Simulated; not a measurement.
# Ti2Zn (I4/mmm) in the unnamed code: convergence with wavefunction cutoff

Aim: find how far wavefunction cutoff must go before the results for Ti2Zn settle, at r2SCAN. This setting moves, with any that are tied to it; all else stays.

Everything below comes from runs of the unnamed code. Logs are shortened: lines on timing, memory, paths and dates and some standing lists are left out, and cuts for length are marked.

### Step 1. The structure

Symmetry: I4/mmm, No. 139, tetragonal system. Conventional cell: a = 3.021 Å, b = 3.021 Å, c = 10.584 Å, α = 90.00°, β = 90.00°, γ = 90.00°. Zn (site symmetry 4/mmm) has 8 Ti at 2.75 Å and 4 Zn at 3.02 Å as nearest neighbours. Ti (site symmetry 4mm) is surrounded by 4 Zn at 2.75 Å and 8 Ti at 2.81 to 3.02 Å.

The cell comes from a database or a generator and needn't be the stable form of this composition.

### Step 2. With wavefunction cutoff 400 eV

The input, input.yaml:

```yaml
crystal:
  lattice:
    - [-1.51051266, 1.51051266, 5.292171]
    - [1.51051266, -1.51051266, 5.292171]
    - [1.51051266, 1.51051266, -5.292171]
  atoms:
    - { symbol: Zn, position: [0.0, 0.0, 0.0] }
    - { symbol: Ti, position: [0.33626002, 0.33626002, 0.0] }
    - { symbol: Ti, position: [0.66373998, 0.66373998, 0.0] }
hamiltonian:
  xc: r2scan
  pseudopotentials: { kind: paw, source: jth }
kpoints:
  mp_grid: { grid: [10, 10, 10] }
scf:
  occupations: { method: fermi_dirac, width: 0.1 }
output:
  forces: true
  stress: true
  eigenvalues: true
basis:
  ecutwfc: "400 eV"
```

Potentials or basis: JTH PAW.

Command:

```console
> dft run input.yaml --threads 2 --pin off --max-ram 5632MiB --backend cpu --events-out ev --progress --plain --runs-dir out
```

What it wrote:

```text
Warning: basis.ecutwfc = 400 eV is below the records' recommended 1230 eV, and the density's cutoff is lower with it unless basis.ecutrho_ratio is high enough to keep the records' density cutoff: compare with a run at a higher cutoff
Warning: the checks of this Zn dataset prove no rule for summing its radial tables, as where they were carried onto another mesh than they were made on, and Gregory's rule is taken, under which a leading mesh point left out moves its sums only by what lay on the interval it spanned. That does not make them correct, and they differ from Quantum ESPRESSO's on this file; a re-export a fraction of a mesh step off can move them. hamiltonian.pseudopotentials.radial_quadrature: simpson_from_first_knot sums it by `pw.x`'s rule; on a PAW file no value gives `pw.x`'s numbers. What more to know: hamiltonian.pseudopotentials.radial_quadrature, in the input reference
Warning: the checks of this Ti dataset prove no rule for summing its radial tables, as where they were carried onto another mesh than they were made on, and Gregory's rule is taken, under which a leading mesh point left out moves its sums only by what lay on the interval it spanned. That does not make them correct, and they differ from Quantum ESPRESSO's on this file; a re-export a fraction of a mesh step off can move them. hamiltonian.pseudopotentials.radial_quadrature: simpson_from_first_knot sums it by `pw.x`'s rule; on a PAW file no value gives `pw.x`'s numbers. What more to know: hamiltonian.pseudopotentials.radial_quadrature, in the input reference
Warning: RAYON_NUM_THREADS=2 ignored (pool sized by the plan → 2); use --threads N
basis.fft_grid_basis auto: the FFT boxes are laid along the combinations [[1, 0, 1], [0, 1, 1], [0, 0, 1]] of the cell's own vectors, 3.021, 3.021 and 5.707 Å long. The dense box has 25×25×48 points. Along the cell's own vectors, as sized, it would have 48×48×48, 3.69 times as many. Of the 16 symmetry operations that the crystal satisfies within crystal.symmetry.tolerance (time reversal apart; of a slab, those that keep its plane) the dense box along the cell's own vectors carries 16, and the one as laid loses 12 of those. basis.fft_grid_basis: typed keeps the cell's own vectors: state it where this run's energies or levels are differenced outside the engine with another run's, or held beside a run that keeps those vectors.
Engine: dft, aarch64-unknown-linux-gnu
Pseudopotentials: kind: paw
Pseudopotential: Zn, paw, valence charge 12, recommended cutoff 1080 eV (normal), Zn.paw
Pseudopotential: Ti, paw, valence charge 12, recommended cutoff 1230 eV (normal), Ti.paw
Functional definition: r2SCAN
  parameter k0 = 0.174
  parameter k1 = 0.065
  parameter a1 = 4.9479
  exchange = r2scan_x(k0 = k0, k1 = k1, a1 = a1)
  correlation = r2scan_c
Crystal: 3 atoms, lattice volume = 48.299 Å³
Basis set: ecut = 400 eV, 869 PW (Γ), FFT grids on a1+a3, a2+a3, a3, exchange–correlation on 100×100×192 points (64 copies of the dense FFT grid, shifted against one another)
Bands: 22, of which v1, the nominal top of the filled ones, is band 18 counted from 1 (17 counted from 0)
Symmetry: 16 space group operations
Space group: I4/mmm (ITA 139), of the structure as read, at distance tolerance 3.6e-5 Å
k-points: 102 of 1000
Non-local potential: Zn, projectors of the file, l = 0: 2, l = 1: 2, l = 2: 2
Non-local potential: Ti, projectors of the file, l = 0: 2, l = 1: 2, l = 2: 2
PAW form: soft (Blöchl's): semilocal exchange-correlation on the pseudo side does not see the compensation charge
PAW frozen core: Zn, regenerated for the run's functional (the file was generated under x = pbe(κ = 0.804, μ = 0.2195149727645171), c = pbe(β = 0.06672455060314922))
PAW frozen core: Ti, regenerated for the run's functional (the file was generated under x = pbe(κ = 0.804, μ = 0.2195149727645171), c = pbe(β = 0.06672455060314922))
PAW one-centre angular grid: Zn, 590 points (default); XC on 160 Gauss nodes
PAW one-centre angular grid: Ti, 590 points (default); XC on 160 Gauss nodes
Initial density: superposition of atomic densities (chi_scale 0.1, normalization cell, long waves kept (reshape's long-wave potential 0.00 eV rms))
Initial wavefunctions: pseudopotential atomic-orbital guess
Functional: x = r2scan, c = r2scan; τ floored in thin density (d = 2e-4 eV/Å³)
SCF iter   1: F=—  HF=-8335.229822 eV  |F-HF|=—  |Δ(HF+E_count)|=         —  Δρ=1.21e-1  dr2=8.24e0  dr2_τ=1.25e-1  ethr=3.10e-3  ⟨swp⟩=6.5  Hψ=13491  notcnv=0
preconditioner: auto → Kerker (q_TF=auto, 2.598 Å⁻¹)  [metal: Δε(μ)=0.047 eV  Ē_g=6.340 eV  σ=0.100 eV  W_gap=0.12  n_scr=12 (ndim 8)  ℏωp=23.9 eV  f_vac=0.000  D(μ)=1.37/eV (n_scr^D=10)]
SCF iter   2: F=—  HF=-8333.073588 eV  |F-HF|=—  |Δ(HF+E_count)|=    2.16e0  Δρ=5.01e-2  dr2=1.65e0  dr2_τ=4.26e-2  ethr=3.10e-3  ⟨swp⟩=4.0  Hψ=5816  notcnv=0
SCF iter   3: F=—  HF=-8332.939869 eV  |F-HF|=—  |Δ(HF+E_count)|=   1.34e-1  Δρ=2.44e-2  dr2=4.74e-1  dr2_τ=4.98e-3  ethr=3.10e-3  ⟨swp⟩=3.6  Hψ=4917  notcnv=0
SCF iter   4: F=—  HF=-8332.887678 eV  |F-HF|=—  |Δ(HF+E_count)|=   5.22e-2  Δρ=1.16e-2  dr2=8.80e-2  dr2_τ=1.77e-3  ethr=1.32e-3  ⟨swp⟩=2.5  Hψ=4328  notcnv=0
SCF iter   5: F=—  HF=-8332.864741 eV  |F-HF|=—  |Δ(HF+E_count)|=   2.29e-2  Δρ=3.07e-3  dr2=1.31e-2  dr2_τ=9.85e-5  ethr=2.44e-4  ⟨swp⟩=2.1  Hψ=4479  notcnv=0
SCF iter   6: F=—  HF=-8332.862563 eV  |F-HF|=—  |Δ(HF+E_count)|=   2.18e-3  Δρ=5.50e-4  dr2=6.00e-4  dr2_τ=2.45e-6  ethr=3.64e-5  ⟨swp⟩=2.2  Hψ=3414  notcnv=0
SCF iter   7: F=—  HF=-8332.862437 eV  |F-HF|=—  |Δ(HF+E_count)|=   1.27e-4  Δρ=1.58e-4  dr2=9.94e-6  dr2_τ=5.36e-7  ethr=1.67e-6  ⟨swp⟩=2.1  Hψ=3758  notcnv=0
SCF iter   8: F=—  HF=-8332.862434 eV  |F-HF|=—  |Δ(HF+E_count)|=   2.49e-6  Δρ=4.31e-5  dr2=1.39e-6  dr2_τ=2.31e-8  ethr=2.76e-8  ⟨swp⟩=2.7  Hψ=4433  notcnv=0
SCF iter   9: F=-8332.862434 eV  HF=-8332.862434 eV  |F-HF|=2.64e-8  |Δ(HF+E_count)|=   9.08e-8  Δρ=1.09e-5  dr2=6.89e-8  dr2_τ=1.64e-9  ethr=2.78e-10  ⟨swp⟩=8.6  Hψ=18401  notcnv=0
SCF 1 converged in 9 iterations: F = -8332.862434 eV  dr2 = 6.89e-8
SCF converged after 9 iterations
Free energy (F): -8332.862434 eV
Harris-Foulkes:  -8332.862434 eV  (|F-HF|=2.64e-8)
Internal energy: -8332.783518 eV  (E = F + TS)
E sigma→0 (E₀):  -8332.822976 eV
Entropy (-TS):   -0.078916 eV (-26.305 meV/atom)
Fermi energy:    13.651901 eV
--- Per-component energies (eV) ---
  E_band       = -255.170527
  E_kinetic    = 594.884104
  E_local      = -3165.542277  (includes V_loc(G=0)·N_el)
  E_nonlocal   = 747.107535
  E_hartree    = 981.000729
  E_xc         = -208.686544
  E_vxc        = -271.008102  (∫ρ·V_xc dr)
  E_paw        = -3724.462374  (= ΣΔE_a)
  E_vpaw       = -140.253696  (= ΣTr[D̂ρ^β])
  E_aug_tail   = -0.001903  (compensation charges beyond the density's cutoff)
  E_vtau       = 17.635086  (kinetic-family band-sum trace: ∫τ·v_τ [+ j·A + Jᵃ·Aᵃ] dr)
  E_ewald      = -3556.410155
  E_core_change = -0.672632  (= ΣΔE_core)
  E_smearing   = -0.078916  (= −TS)
  E_closure    = 0.000000  (closes the sum)
  Σ components = -8332.862434   (vs F -8332.862434, Δ=0.00e0)
--- Forces (eV/Å), atoms counted from 1 ---
  atom   1  Zn     0.00000000     0.00000000     0.00000000
  atom   2  Ti    -0.00000000    -0.00000000     0.03982516
  atom   3  Ti     0.00000000    -0.00000000    -0.03982516
  max |Σ_I F_I| component: 2.43e-17 eV/Å
--- Stress (GPa, compression-positive) ---
        0.285822       0.000000       0.000000
        0.000000       0.285822       0.000000
        0.000000      -0.000000       0.442504
  P = ⅓ Tr σ = 0.3380 GPa (3.380 kbar)
--- Band table (eV; the first three rows and the last of 102) ---
  k-point 0: bands = ["-45.6865", "-45.5636", "-21.0236", "-20.7669", "-20.7669", "-20.6423", "-20.5713", "-20.5713", "5.2090", "6.0233", "6.1855", "6.4793", "6.4793", "6.5967", "10.2415", "11.8198", "12.1357", "14.0912", "14.8924", "14.8924", "15.8212", "15.8212"]
  k-point 1: bands = ["-45.6756", "-45.5641", "-21.0165", "-20.8064", "-20.7947", "-20.6131", "-20.6057", "-20.5881", "5.5763", "6.0769", "6.2404", "6.4438", "6.4502", "6.5591", "10.5842", "11.8895", "12.2914", "13.9956", "14.6343", "14.7873", "14.9893", "15.7503"]
  k-point 2: bands = ["-45.6472", "-45.5657", "-21.0044", "-20.8670", "-20.8554", "-20.6859", "-20.6319", "-20.5895", "6.2327", "6.2711", "6.3602", "6.3671", "6.3778", "6.7934", "11.4344", "12.0493", "12.6544", "13.6468", "14.3320", "14.3773", "14.6483", "15.2166"]
  k-point 101: bands = ["-45.6839", "-45.5662", "-20.9854", "-20.7692", "-20.7692", "-20.6827", "-20.5689", "-20.5689", "5.7358", "6.0147", "6.4713", "6.4764", "6.4764", "6.5972", "8.1630", "12.1507", "12.2173", "14.1313", "14.4857", "14.4857", "15.9262", "16.3424"]
```

Run time: 11 s. Hardware: 2 threads of Arm Neoverse N1, shared host; peak memory 0.47 GiB.

What came out:

```yaml
Free_energy: -8332.8624 eV
Pressure: 0.3 GPa
Largest_force: 0.040 eV/Å
Band_gap_on_the_k_mesh: none (metal or under the smearing width)
```

### Step 3. With wavefunction cutoff 500 eV

Edit input.yaml of step 2 so:

```diff
@@ -21,2 +21,2 @@
 basis:
-  ecutwfc: "400 eV"
+  ecutwfc: "500 eV"
```

Potentials or basis: JTH PAW.

Command:

```console
> dft run input.yaml --threads 2 --pin off --max-ram 5632MiB --backend cpu --events-out ev --progress --plain --runs-dir out
```

Wall time 17 s (2 threads of Arm Neoverse N1, shared host); peak memory 0.55 GiB.

Results:

| Quantity | Value |
| --- | --- |
| Free energy | -8332.8902 eV |
| Pressure | 0.3 GPa |
| Largest force | 0.039 eV/Å |
| Band gap on the k mesh | none (metal or under the smearing width) |

### Step 4. With wavefunction cutoff 600 eV

Edit input.yaml of step 3 so:

```diff
@@ -21,2 +21,2 @@
 basis:
-  ecutwfc: "500 eV"
+  ecutwfc: "600 eV"
```

Command:

```console
> dft run input.yaml --threads 2 --pin off --max-ram 5632MiB --backend cpu --events-out ev --progress --plain --runs-dir out
```

Wall time 22 s (2 threads of Arm Neoverse N1, shared host); peak memory 0.64 GiB.

What came out:

```
Free energy            : -8332.9164 eV
Pressure               : 0.4 GPa
Largest force          : 0.036 eV/Å
Band gap on the k mesh : none (metal or under the smearing width)
```

### Step 5. With wavefunction cutoff 700 eV

Edit input.yaml of step 4 so:

```diff
@@ -21,2 +21,2 @@
 basis:
-  ecutwfc: "600 eV"
+  ecutwfc: "700 eV"
```

Command:

```console
> dft run input.yaml --threads 2 --pin off --max-ram 5632MiB --backend cpu --events-out ev --progress --plain --runs-dir out
```

It took 31 s on 2 threads of Arm Neoverse N1, shared host; peak memory 0.72 GiB.

What came out:

```yaml
Free_energy: -8332.9247 eV
Pressure: 0.4 GPa
Largest_force: 0.037 eV/Å
Band_gap_on_the_k_mesh: none (metal or under the smearing width)
```

### Step 6. With wavefunction cutoff 850 eV

Edit input.yaml of step 5 so:

```diff
@@ -21,2 +21,2 @@
 basis:
-  ecutwfc: "700 eV"
+  ecutwfc: "850 eV"
```

Potentials or basis: JTH PAW.

Command:

```console
> dft run input.yaml --threads 2 --pin off --max-ram 5632MiB --backend cpu --events-out ev --progress --plain --runs-dir out
```

Wall time 31 s (2 threads of Arm Neoverse N1, shared host); peak memory 0.91 GiB.

The run converged. Its results:

```yaml
Free_energy: -8332.9356 eV
Pressure: 0.4 GPa
Largest_force: 0.035 eV/Å
Band_gap_on_the_k_mesh: none (metal or under the smearing width)
```

### Step 7. With wavefunction cutoff 1000 eV

Edit input.yaml of step 6 so:

```diff
@@ -21,2 +21,2 @@
 basis:
-  ecutwfc: "850 eV"
+  ecutwfc: "1000 eV"
```

Command:

```console
> dft run input.yaml --threads 2 --pin off --max-ram 5632MiB --backend cpu --events-out ev --progress --plain --runs-dir out
```

It took 39 s on 2 threads of Arm Neoverse N1, shared host; peak memory 1.1 GiB.

The run converged. Its results:

* Free energy: -8332.9394 eV
* Pressure: 0.4 GPa
* Largest force: 0.034 eV/Å
* Band gap on the k mesh: none (metal or under the smearing width)

### Step 8. With wavefunction cutoff 1200 eV

Edit input.yaml of step 7 so:

```diff
@@ -21,2 +21,2 @@
 basis:
-  ecutwfc: "1000 eV"
+  ecutwfc: "1200 eV"
```

Command:

```console
> dft run input.yaml --threads 2 --pin off --max-ram 5632MiB --backend cpu --events-out ev --progress --plain --runs-dir out
```

It took 53 s on 2 threads of Arm Neoverse N1, shared host; peak memory 1.3 GiB.

It converged, with:

```yaml
Free_energy: -8332.9420 eV
Pressure: 0.4 GPa
Largest_force: 0.033 eV/Å
Band_gap_on_the_k_mesh: none (metal or under the smearing width)
```

### Step 9. With wavefunction cutoff 1400 eV

Edit input.yaml of step 8 so:

```diff
@@ -21,2 +21,2 @@
 basis:
-  ecutwfc: "1200 eV"
+  ecutwfc: "1400 eV"
```

Potentials or basis: JTH PAW.

Command:

```console
> dft run input.yaml --threads 2 --pin off --max-ram 5632MiB --backend cpu --events-out ev --progress --plain --runs-dir out
```

Run time: 69 s. Hardware: 2 threads of Arm Neoverse N1, shared host; peak memory 1.6 GiB.

The run converged. Its results:

```
Free energy            : -8332.9438 eV
Pressure               : 0.4 GPa
Largest force          : 0.033 eV/Å
Band gap on the k mesh : none (metal or under the smearing width)
```

### Step 10. With wavefunction cutoff 1700 eV

Edit input.yaml of step 9 so:

```diff
@@ -21,2 +21,2 @@
 basis:
-  ecutwfc: "1400 eV"
+  ecutwfc: "1700 eV"
```

Command:

```console
> dft run input.yaml --threads 2 --pin off --max-ram 5632MiB --backend cpu --events-out ev --progress --plain --runs-dir out
```

Run time: 83 s. Hardware: 2 threads of Arm Neoverse N1, shared host; peak memory 1.9 GiB.

The run converged. Its results:

```
Free energy            : -8332.9444 eV
Pressure               : 0.4 GPa
Largest force          : 0.033 eV/Å
Band gap on the k mesh : none (metal or under the smearing width)
```

### Step 11. The series at a glance

| wavefunction cutoff | energy less the tightest run, at zero smearing (meV/atom) | pressure (GPa) | largest force (eV/Å) | SCF cycles | CPU time (s) | peak memory (GiB) |
| --- | --- | --- | --- | --- | --- | --- |
| 400 eV | 27.33 | 0.34 | 0.040 | 9 | 23 | 0.47 |
| 500 eV | 18.09 | 0.35 | 0.039 | 9 | 34 | 0.55 |
| 600 eV | 9.36 | 0.39 | 0.036 | 9 | 43 | 0.64 |
| 700 eV | 6.59 | 0.39 | 0.037 | 9 | 62 | 0.72 |
| 850 eV | 2.95 | 0.37 | 0.035 | 9 | 62 | 0.91 |
| 1000 eV | 1.66 | 0.36 | 0.034 | 9 | 78 | 1.1 |
| 1200 eV | 0.80 | 0.35 | 0.033 | 9 | 100 | 1.3 |
| 1400 eV | 0.20 | 0.36 | 0.033 | 9 | 140 | 1.6 |
| 1700 eV | 0.00 | 0.36 | 0.033 | 9 | 170 | 1.9 |

Against the tightest run, the energy stays within 1 meV/atom from 1200 eV on; the pressure stays within 0.1 GPa from 400 eV on; the largest force stays within 0.005 eV/Å from 600 eV on. The tightest run that finished is the yardstick and may itself not be fully converged.
